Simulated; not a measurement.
# W3N4: energy over two strains

A grid of calculations on W₃N₄ (Pm-3m, No. 221; 7 atoms in the cell), to see where the energy is lowest and how it rises around there.

Method: DFT LDA, scalar-relativistic, plane waves, PAW.

## (1) The system as given

Symmetry: Pm-3m, No. 221, cubic system. Conventional cell: a = 4.122 Å, b = 4.122 Å, c = 4.122 Å, α = 90.00°, β = 90.00°, γ = 90.00°. W (site symmetry 4/mmm) is surrounded by 6 N at 2.06 Å. N (site symmetry m-3m) has 6 W at 2.06 Å as nearest neighbours. N (site symmetry 4/mmm) has 4 W at 2.06 Å as nearest neighbours.

As a file:

```cif
data_structure
_symmetry_space_group_name_H-M 'Pm-3m'
_symmetry_Int_Tables_number 221
_cell_length_a 4.1220
_cell_length_b 4.1220
_cell_length_c 4.1220
_cell_angle_alpha 90.000
_cell_angle_beta 90.000
_cell_angle_gamma 90.000
_cell_volume 70.04
loop_
_atom_site_label
_atom_site_type_symbol
_atom_site_symmetry_multiplicity
_atom_site_Wyckoff_symbol
_atom_site_fract_x
_atom_site_fract_y
_atom_site_fract_z
_atom_site_occupancy
W1 W 3 c 0.50000 0.50000 0.00000 1
N1 N 1 b 0.50000 0.50000 0.50000 1
N2 N 3 d 0.50000 0.00000 0.00000 1
```

The structure comes from the Crystallography Open Database.

## (2) Quick check of gap, pressure and forces

input.yaml reads:

```yaml
crystal:
  lattice:
    - [4.122, 0.0, 0.0]
    - [0.0, 4.122, 0.0]
    - [0.0, 0.0, 4.122]
  atoms:
    - { symbol: W, position: [0.5, 0.5, 0.0] }
    - { symbol: W, position: [0.0, 0.5, 0.5] }
    - { symbol: W, position: [0.5, 0.0, 0.5] }
    - { symbol: "N", position: [0.5, 0.5, 0.5] }
    - { symbol: "N", position: [0.5, 0.0, 0.0] }
    - { symbol: "N", position: [0.0, 0.5, 0.0] }
    - { symbol: "N", position: [0.0, 0.0, 0.5] }
basis:
  ecutwfc: 520.0
kpoints:
  mp_grid: { grid: [4, 4, 4] }
hamiltonian:
  xc: lda
  pseudopotentials: { kind: paw, paw: { folder: soft_1 } }
scf:
  occupations: { method: gaussian, width: 0.1 }
output:
  forces: true
  stress: true
  eigenvalues: true
```

Started as:

```bash
$ dft run input.yaml --threads 4 --pin off --max-ram 8192MiB --backend cpu --events-out ev --progress --plain --runs-dir out
```

Log, shortened:

```text
[...]
SCF converged after 9 iterations
Free energy (F): -31889.103769 eV
[...]
E sigma→0 (E₀):  -31889.089163 eV
Entropy (-TS):   -0.029212 eV (-4.173 meV/atom)
Fermi energy:    20.204535 eV
[...]
--- Forces (eV/Å), atoms counted from 1 ---
  atom   1  W      0.00000000    -0.00000000    -0.00000000
  atom   2  W      0.00000000     0.00000000     0.00000000
  atom   3  W     -0.00000000    -0.00000000     0.00000000
  atom   4  N      0.00000000    -0.00000000    -0.00000000
  atom   5  N     -0.00000000     0.00000000     0.00000000
  atom   6  N      0.00000000    -0.00000000     0.00000000
  atom   7  N     -0.00000000     0.00000000    -0.00000000
[...]
--- Stress (GPa, compression-positive) ---
       11.845912       0.000000       0.000000
        0.000000      11.845912       0.000000
        0.000000       0.000000      11.845912
  P = ⅓ Tr σ = 11.8459 GPa (118.459 kbar)
--- Band table (eV; the first three rows and the last of 10) ---
[...]
```

Run time: 1.6 s. Hardware: 4 threads of Arm Neoverse N1, shared host; peak memory 0.37 GiB.

Read-out: pressure 11.8 GPa, largest force 0.00 eV/Å, gap on this mesh none (metal). Stress or forces are large, so a loose relaxation on a coarse mesh comes first.

## (3) A loose first relaxation

Changes to input.yaml since step 2:

```diff
@@ -16,3 +16,3 @@
 kpoints:
-  mp_grid: { grid: [4, 4, 4] }
+  mp_grid: { grid: [6, 6, 6] }
 hamiltonian:
@@ -26 +26,6 @@
   eigenvalues: true
+relax:
+  adjacent_minimum: "off"
+  f_tol: 0.05
+  max_steps: 80
+  cell: { stress_tol: 0.5 }
```

Started as:

```bash
$ dft run input.yaml --threads 4 --pin off --max-ram 8192MiB --backend cpu --events-out ev --progress --plain --runs-dir out
```

Log:

```text
Warning: <dir> the record states the generating functional pbe (its physics header spells it `PBE`), which answers neither for hamiltonian.xc's functional nor for the lda family's — results may be inconsistent (PPs are generated against a specific XC)
Warning: <dir> the record states the generating functional pbe (its physics header spells it `PBE`), which answers neither for hamiltonian.xc's functional nor for the lda family's — results may be inconsistent (PPs are generated against a specific XC)
Warning: RAYON_NUM_THREADS=4 ignored (pool sized by the plan → 4); use --threads N
Engine: dft, aarch64-unknown-linux-gnu
Pseudopotentials: kind: paw
Pseudopotential: W, paw, valence charge 14, recommended cutoff 420 eV (normal), <dir>
Pseudopotential: N, paw, valence charge 5, recommended cutoff 420 eV (normal), <dir>
Functional definition: SPW92
  exchange = slater_x
  correlation = pw_c
Crystal: 7 atoms, lattice volume = 70.036 Å³
Basis set: ecut = 520 eV, 1863 PW (Γ)
Bands: 38, of which v1, the nominal top of the filled ones, is band 31 counted from 1 (30 counted from 0)
Symmetry: 48 space group operations
Space group: Pm-3m (ITA 221), of the structure as read, at distance tolerance 4.1e-5 Å
k-points: 20 of 216
Non-local potential: W, projectors of the file, l = 0: 3, l = 1: 2, l = 2: 2, l = 3: 1
Non-local potential: N, projectors of the file, l = 0: 2, l = 1: 2, l = 2: 1
PAW form: soft (Blöchl's): semilocal exchange-correlation on the pseudo side does not see the compensation charge
PAW frozen core: W, regenerated for the run's functional, and the local potential with it (the file was generated under x = pbe(κ = 0.804, μ = 0.2195149727645171), c = pbe(β = 0.06672455060314922))
PAW frozen core: N, regenerated for the run's functional, and the local potential with it (the file was generated under x = pbe(κ = 0.804, μ = 0.2195149727645171), c = pbe(β = 0.06672455060314922))
PAW one-centre angular grid: W, 590 points (default); XC on 64 Gauss nodes
PAW one-centre angular grid: N, 110 points (default); XC on 64 Gauss nodes
Initial density: superposition of atomic densities (chi_scale 0.1, normalization cell, long waves kept (reshape's long-wave potential 0.00 eV rms))
Initial wavefunctions: pseudopotential atomic-orbital guess
Functional: x = slater, c = lda
SCF iter   1: F=—  HF=-31892.738354 eV  |F-HF|=—  |Δ(HF+E_count)|=         —  Δρ=1.30e-1  dr2=1.34e1  ethr=3.10e-3  ⟨swp⟩=6.6  Hψ=3155  notcnv=0
preconditioner: auto → Kerker (q_TF=auto, 2.673 Å⁻¹)  [metal: Δε(μ)=0.034 eV  Ē_g=10.492 eV  σ=0.100 eV  W_gap=0.19  n_scr=26 (ndim 8)  ℏωp=27.4 eV  f_vac=0.000  D(μ)=7.27/eV (n_scr^D=92)]
SCF iter   2: F=—  HF=-31890.031019 eV  |F-HF|=—  |Δ(HF+E_count)|=    2.71e0  Δρ=5.56e-2  dr2=2.44e0  ethr=3.10e-3  ⟨swp⟩=2.8  Hψ=1470  notcnv=0  defer=15
SCF iter   3: F=—  HF=-31889.419151 eV  |F-HF|=—  |Δ(HF+E_count)|=   6.12e-1  Δρ=1.36e-2  dr2=7.66e-2  ethr=3.10e-3  ⟨swp⟩=2.0  Hψ=1277  notcnv=0  defer=14
SCF iter   4: F=—  HF=-31889.399143 eV  |F-HF|=—  |Δ(HF+E_count)|=   2.00e-2  Δρ=2.64e-3  dr2=7.97e-3  ethr=1.24e-4  ⟨swp⟩=2.2  Hψ=1302  notcnv=0  defer=14
SCF iter   5: F=—  HF=-31889.397972 eV  |F-HF|=—  |Δ(HF+E_count)|=   1.17e-3  Δρ=1.13e-3  dr2=1.55e-3  ethr=1.29e-5  ⟨swp⟩=2.0  Hψ=1051  notcnv=0  defer=14
SCF iter   6: F=—  HF=-31889.397756 eV  |F-HF|=—  |Δ(HF+E_count)|=   2.16e-4  Δρ=3.29e-4  dr2=1.23e-4  ethr=2.50e-6  ⟨swp⟩=2.1  Hψ=1030  notcnv=0  defer=14
SCF iter   7: F=—  HF=-31889.397740 eV  |F-HF|=—  |Δ(HF+E_count)|=   1.68e-5  Δρ=5.10e-5  dr2=1.51e-6  ethr=1.98e-7  ⟨swp⟩=2.0  Hψ=1088  notcnv=0  defer=14
SCF iter   8: F=—  HF=-31889.397747 eV  |F-HF|=—  |Δ(HF+E_count)|=   7.35e-6  Δρ=1.41e-5  dr2=1.47e-7  ethr=2.44e-9  ⟨swp⟩=2.1  Hψ=1174  notcnv=0  defer=14
SCF iter   9: F=-31889.397747 eV  HF=-31889.397747 eV  |F-HF|=4.33e-10  |Δ(HF+E_count)|=   2.59e-8  Δρ=1.83e-6  dr2=1.06e-9  ethr=1.61e-10  ⟨swp⟩=9.4  Hψ=2992  notcnv=0
SCF 1 converged in 9 iterations: F = -31889.397747 eV  dr2 = 1.06e-9
relax step   1: F+E_penalty+E_count = -31889.39774692 eV  Δ(F+E_penalty+E_count) = +0.000e0 eV  max|allowed force component| = 3.370e-29 eV/Å  Δτ_max = 0.0000 Å  P = +10.864 GPa  Ω = 70.036 Å³  (9 SCF iters, dr2 threshold 1.00e-7 eV, accepted)
Crystal: 7 atoms, lattice volume = 72.277 Å³
Basis set: ecut = 520 eV, 1935 PW (Γ)
Initial density: handed on by an earlier stage of this run
Initial wavefunctions: those handed on with the density
iter 1 solved again at ethr=7.05e-5 eV; its pass at ethr=3.10e-3 eV (dr2=4.37e-2 eV) is discarded
SCF iter   1: F=—  HF=-31889.468965 eV  |F-HF|=—  |Δ(HF+E_count)|=         —  Δρ=8.01e-3  dr2=4.68e-2  ethr=7.05e-5  ⟨swp⟩=1.2  Hψ=3784  notcnv=0
preconditioner: auto → LDOS  [metal: Δε(μ)=0.024 eV  Ē_g=9.354 eV  σ=0.100 eV  W_gap=0.13  n_scr=26 (ndim 8)  ℏωp=26.9 eV  f_vac=0.019  D(μ)=7.36/eV (n_scr^D=92)  β→1.0]
SCF iter   2: F=—  HF=-31889.459746 eV  |F-HF|=—  |Δ(HF+E_count)|=   9.22e-3  Δρ=4.50e-3  dr2=1.28e-2  ethr=7.05e-5  ⟨swp⟩=2.0  Hψ=1217  notcnv=0
SCF iter   3: F=—  HF=-31889.457614 eV  |F-HF|=—  |Δ(HF+E_count)|=   2.13e-3  Δρ=1.80e-3  dr2=3.31e-3  ethr=2.06e-5  ⟨swp⟩=2.0  Hψ=1092  notcnv=0
SCF iter   4: F=—  HF=-31889.457006 eV  |F-HF|=—  |Δ(HF+E_count)|=   6.08e-4  Δρ=9.50e-4  dr2=6.30e-4  ethr=5.35e-6  ⟨swp⟩=2.2  Hψ=1007  notcnv=0
SCF iter   5: F=—  HF=-31889.456863 eV  |F-HF|=—  |Δ(HF+E_count)|=   1.43e-4  Δρ=1.70e-4  dr2=3.20e-5  ethr=1.02e-6  ⟨swp⟩=2.0  Hψ=1090  notcnv=0
SCF iter   6: F=-31889.456857 eV  HF=-31889.456857 eV  |F-HF|=1.39e-7  |Δ(HF+E_count)|=   6.15e-6  Δρ=2.49e-5  dr2=3.20e-7  ethr=1.13e-9  ⟨swp⟩=5.3  Hψ=3686  notcnv=0
SCF 2 converged in 6 iterations: F = -31889.456857 eV  dr2 = 3.20e-7
relax step   2: F+E_penalty+E_count = -31889.45685717 eV  Δ(F+E_penalty+E_count) = -5.911e-2 eV  max|allowed force component| = 7.306e-30 eV/Å  Δτ_max = 0.0000 Å  P = -2.021 GPa  Ω = 72.277 Å³  energy of the carried Pulay correction = -1.761e-4 eV  (6 SCF iters, dr2 threshold 7.00e-7 eV, accepted)
Crystal: 7 atoms, lattice volume = 71.916 Å³
iter 1 solved again at ethr=2.01e-6 eV; its pass at ethr=3.10e-3 eV (dr2=1.25e-3 eV) is discarded
SCF iter   1: F=—  HF=-31889.459559 eV  |F-HF|=—  |Δ(HF+E_count)|=         —  Δρ=1.23e-3  dr2=1.09e-3  ethr=2.01e-6  ⟨swp⟩=2.4  Hψ=3493  notcnv=0
preconditioner: auto → LDOS  [metal: Δε(μ)=0.031 eV  Ē_g=9.426 eV  σ=0.100 eV  W_gap=0.17  n_scr=26 (ndim 8)  ℏωp=27.0 eV  f_vac=0.015  D(μ)=7.59/eV (n_scr^D=92)  β→1.0]
SCF iter   2: F=—  HF=-31889.459337 eV  |F-HF|=—  |Δ(HF+E_count)|=   2.22e-4  Δρ=6.66e-4  dr2=2.69e-4  ethr=1.76e-6  ⟨swp⟩=2.0  Hψ=1109  notcnv=0
SCF iter   3: F=—  HF=-31889.459289 eV  |F-HF|=—  |Δ(HF+E_count)|=   4.82e-5  Δρ=2.65e-4  dr2=7.00e-5  ethr=4.35e-7  ⟨swp⟩=2.0  Hψ=1096  notcnv=0
SCF iter   4: F=—  HF=-31889.459276 eV  |F-HF|=—  |Δ(HF+E_count)|=   1.31e-5  Δρ=1.37e-4  dr2=1.31e-5  ethr=1.13e-7  ⟨swp⟩=2.2  Hψ=1015  notcnv=0
SCF iter   5: F=—  HF=-31889.459273 eV  |F-HF|=—  |Δ(HF+E_count)|=   2.92e-6  Δρ=2.55e-5  dr2=7.04e-7  ethr=1.13e-9  ⟨swp⟩=4.0  Hψ=3491  notcnv=0
SCF iter   6: F=-31889.459272 eV  HF=-31889.459273 eV  |F-HF|=3.89e-9  |Δ(HF+E_count)|=   1.44e-7  Δρ=4.06e-6  dr2=7.67e-9  ethr=1.13e-9  ⟨swp⟩=4.2  Hψ=2409  notcnv=0
SCF 3 converged in 6 iterations: F = -31889.459272 eV  dr2 = 7.67e-9
relax step   3: F+E_penalty+E_count = -31889.45927250 eV  Δ(F+E_penalty+E_count) = -2.415e-3 eV  max|allowed force component| = 6.292e-30 eV/Å  Δτ_max = 0.0000 Å  P = -0.090 GPa  Ω = 71.916 Å³  energy of the carried Pulay correction = -1.481e-4 eV  (6 SCF iters, dr2 threshold 7.00e-7 eV, accepted)
Initial wavefunctions: pseudopotential atomic-orbital guess (no wavefunctions were taken with the density)
iter 1 solved again at ethr=3.91e-8 eV; its pass at ethr=3.10e-3 eV (dr2=2.43e-5 eV) is discarded
SCF iter   1: F=—  HF=-31889.459395 eV  |F-HF|=—  |Δ(HF+E_count)|=         —  Δρ=2.59e-4  dr2=8.31e-7  ethr=3.91e-8  ⟨swp⟩=4.0  Hψ=5449  notcnv=0
preconditioner: auto → LDOS  [metal: Δε(μ)=0.032 eV  Ē_g=9.421 eV  σ=0.100 eV  W_gap=0.18  n_scr=26 (ndim 8)  ℏωp=27.0 eV  f_vac=0.017  D(μ)=7.56/eV (n_scr^D=92)  β→1.0]
SCF iter   2: F=—  HF=-31889.459417 eV  |F-HF|=—  |Δ(HF+E_count)|=   2.24e-5  Δρ=1.81e-6  dr2=2.50e-9  ethr=1.13e-11  ⟨swp⟩=7.0  Hψ=3713  notcnv=0
SCF iter   3: F=-31889.459417 eV  HF=-31889.459417 eV  |F-HF|=4.18e-10  |Δ(HF+E_count)|=  4.00e-10  Δρ=1.15e-6  dr2=5.54e-10  ethr=4.04e-12  ⟨swp⟩=2.2  Hψ=2590  notcnv=0
SCF 4 converged in 3 iterations: F = -31889.459417 eV  dr2 = 5.54e-10
relax step   4: F+E_penalty+E_count = -31889.45941723 eV  Δ(F+E_penalty+E_count) = -1.447e-4 eV  max|allowed force component| = 1.617e-29 eV/Å  Δτ_max = 0.0000 Å  P = -0.090 GPa  Ω = 71.916 Å³  stress off target by 8.97e-2 GPa  SCF on the basis re-selected at this cell (its energy is not comparable with the rows above)  (3 SCF iters)
basis re-selected at this cell: Δ(F+E_penalty+E_count) = -1.447e-4 eV, ΔP = -0.000 GPa vs the last step (what re-selecting the basis moved, of the pressure what is left beyond the Pulay correction that the steps carried, after the strain that the cell walked since its last selection, with what the two solves' SCF thresholds leave and, on support functions, any second-order correction that the steps lacked; it is no measure of the basis error at this ecutwfc). This SCF's stress stands 8.97e-2 GPa from its target on what of the cell is left free (relax.cell.stress_tol is 5.00e-1 GPa) and its largest allowed force component is 1.62e-29 eV/Å (relax.f_tol is 5.00e-2 eV/Å): within both
SCF converged after 3 iterations
Free energy (F): -31889.459417 eV
Harris-Foulkes:  -31889.459417 eV  (|F-HF|=4.18e-10)
Internal energy: -31889.421629 eV  (E = F + TS)
E sigma→0 (E₀):  -31889.440523 eV
Entropy (-TS):   -0.037788 eV (-5.398 meV/atom)
Fermi energy:    19.324438 eV
--- Per-component energies (eV) ---
  E_band       = -271.591447
  E_kinetic    = 1788.431118
  E_local      = -2679.695938  (includes V_loc(G=0)·N_el)
  E_nonlocal   = 86.846236
  E_hartree    = 1057.268767
  E_xc         = -1034.140564
  E_vxc        = -995.800374  (∫ρ·V_xc dr)
  E_paw        = -25448.622448  (= ΣΔE_a)
  E_vpaw       = -585.910139  (= ΣTr[D̂ρ^β])
  E_aug_tail   = -0.000056  (compensation charges beyond the density's cutoff)
  E_ewald      = -5660.678668
  E_core_change = 1.169924  (= ΣΔE_core)
  E_smearing   = -0.037788  (= −TS)
  E_closure    = -0.000000  (closes the sum)
  Σ components = -31889.459417   (vs F -31889.459417, Δ=0.00e0)
--- Forces (eV/Å), atoms counted from 1 ---
  atom   1  W     -0.00000000     0.00000000     0.00000000
  atom   2  W      0.00000000    -0.00000000    -0.00000000
  atom   3  W     -0.00000000    -0.00000000     0.00000000
  atom   4  N     -0.00000000    -0.00000000     0.00000000
  atom   5  N     -0.00000000     0.00000000     0.00000000
  atom   6  N     -0.00000000    -0.00000000     0.00000000
  atom   7  N      0.00000000     0.00000000    -0.00000000
  max |Σ_I F_I| component: 1.62e-29 eV/Å
--- Stress (GPa, compression-positive) ---
       -0.089733       0.000000      -0.000000
        0.000000      -0.089733      -0.000000
       -0.000000      -0.000000      -0.089733
  P = ⅓ Tr σ = -0.0897 GPa (-0.897 kbar)
--- Band table (eV; the first three rows and the last of 20) ---
  k-point 0: bands = ["-56.3572", "-56.2780", "-56.2780", "-21.0401", "-21.0401", "-21.0401", "-20.4827", "-20.4827", "-20.4827", "-20.3547", "-20.3547", "-20.3547", "-0.2902", "2.0259", "3.1454", "3.1454", "12.7354", "12.7354", "12.7354", "13.6273", "13.6273", "13.6273", "15.0070", "15.0070", "15.0070", "15.8685", "15.8685", "15.8685", "17.1681", "17.1681", "17.1681", "18.4385", "18.4385", "18.4385", "18.9800", "18.9800", "20.7477", "22.1243"]
  k-point 1: bands = ["-56.3526", "-56.2827", "-56.2780", "-21.0192", "-21.0192", "-21.0078", "-20.4902", "-20.4902", "-20.4877", "-20.4029", "-20.3694", "-20.3694", "-0.0696", "2.2024", "3.1580", "3.3668", "11.9731", "12.5722", "12.5722", "13.2883", "13.2883", "13.7105", "13.7960", "14.6310", "15.4321", "15.4321", "16.2182", "16.2182", "16.5223", "16.5249", "16.5249", "18.2265", "19.0789", "19.3612", "19.3612", "20.5073", "21.3707", "21.9058"]
  k-point 2: bands = ["-56.3405", "-56.2947", "-56.2779", "-20.9716", "-20.9716", "-20.9212", "-20.5213", "-20.5153", "-20.5153", "-20.4977", "-20.3945", "-20.3945", "0.4274", "2.5799", "3.1945", "3.8753", "10.5814", "12.0160", "12.2789", "12.2789", "12.7921", "12.9534", "12.9534", "13.8965", "15.4912", "15.4912", "15.8787", "15.8787", "16.0350", "17.6716", "17.6716", "17.7988", "19.2100", "20.4722", "20.4722", "21.2204", "21.2204", "21.7866"]
  k-point 19: bands = ["-56.3041", "-56.3041", "-56.3041", "-21.4823", "-20.8566", "-20.8566", "-20.8566", "-20.5038", "-20.5038", "-20.2345", "-20.2345", "-20.2345", "2.8079", "4.8797", "4.8797", "4.8797", "8.2561", "8.2561", "8.2561", "10.4722", "11.3282", "11.3282", "11.3282", "11.4811", "11.4811", "11.4811", "16.4224", "16.4224", "20.4632", "20.4632", "20.4632", "21.0158", "21.0158", "21.0158", "22.0015", "22.0015", "22.2376", "24.9299"]
--- Relaxed structure (3 steps of the walk, 3 accepted, 1 SCFs on fresh bases) ---
  F+E_penalty+E_count = -31889.45941723 eV   max|allowed force component| = 1.617e-29 eV/Å   (the final SCF, on the basis selected at the relaxed cell)
  cell:  # Å, volume = 71.9157 Å³
    - [4.158544174047691, 6.419766481290786e-35, -1.2839532962581572e-34]
    - [6.419766481290786e-35, 4.158544174047691, 0.0]
    - [-1.2839532962581572e-34, 0.0, 4.158544174047691]
  atoms:
    - { symbol: W, position: [0.5, 0.5, -5.214641883342666e-38] }
    - { symbol: W, position: [-3.4764279222823446e-37, 0.5, 0.5] }
    - { symbol: W, position: [0.5, -1.3905711689147687e-37, 0.5] }
    - { symbol: N, position: [0.5, 0.5, 0.5] }
    - { symbol: N, position: [0.5, -6.865945146550696e-37, 6.952855844633914e-38] }
    - { symbol: N, position: [3.824070714432775e-37, 0.5, -5.214641883431169e-38] }
    - { symbol: N, position: [3.82407071442171e-37, -1.3905711689214076e-37, 0.5] }
```

Wall time 10 s (4 threads of Arm Neoverse N1, shared host); peak memory 0.42 GiB.

Relaxation path:

| step | E - E(step 1) (eV/cell) | largest force component (eV/Å) | pressure (GPa) | volume (Å³) |
| --- | --- | --- | --- | --- |
| 1 | 0.0000 | 0.0000 | 10.86 | 70.04 |
| 2 | -0.0591 | 0.0000 | -2.02 | 72.28 |
| 3 | -0.0615 | 0.0000 | -0.09 | 71.92 |
| 4 | -0.0617 | 0.0000 | -0.09 | 71.92 |

Step 1 is the start. Step 4 repeats the geometry before it on a plane-wave basis chosen anew for that cell, so its energy need not be comparable with the rows above.

|  | before | after | change |
| --- | --- | --- | --- |
| a (Å) | 4.122 | 4.159 | +0.9 % |
| b (Å) | 4.122 | 4.159 | +0.9 % |
| c (Å) | 4.122 | 4.159 | +0.9 % |
| volume (Å³/atom) | 10.01 | 10.27 | +2.7 % |
| shortest distance (Å) | 2.061 | 2.079 | +0.9 % |
| space group (0.01 Å) | Pm-3m | Pm-3m | same |

The run keeps the 48 symmetry operations of the start, so it could not have lowered the symmetry.

(Continued in part 2 of 3.)
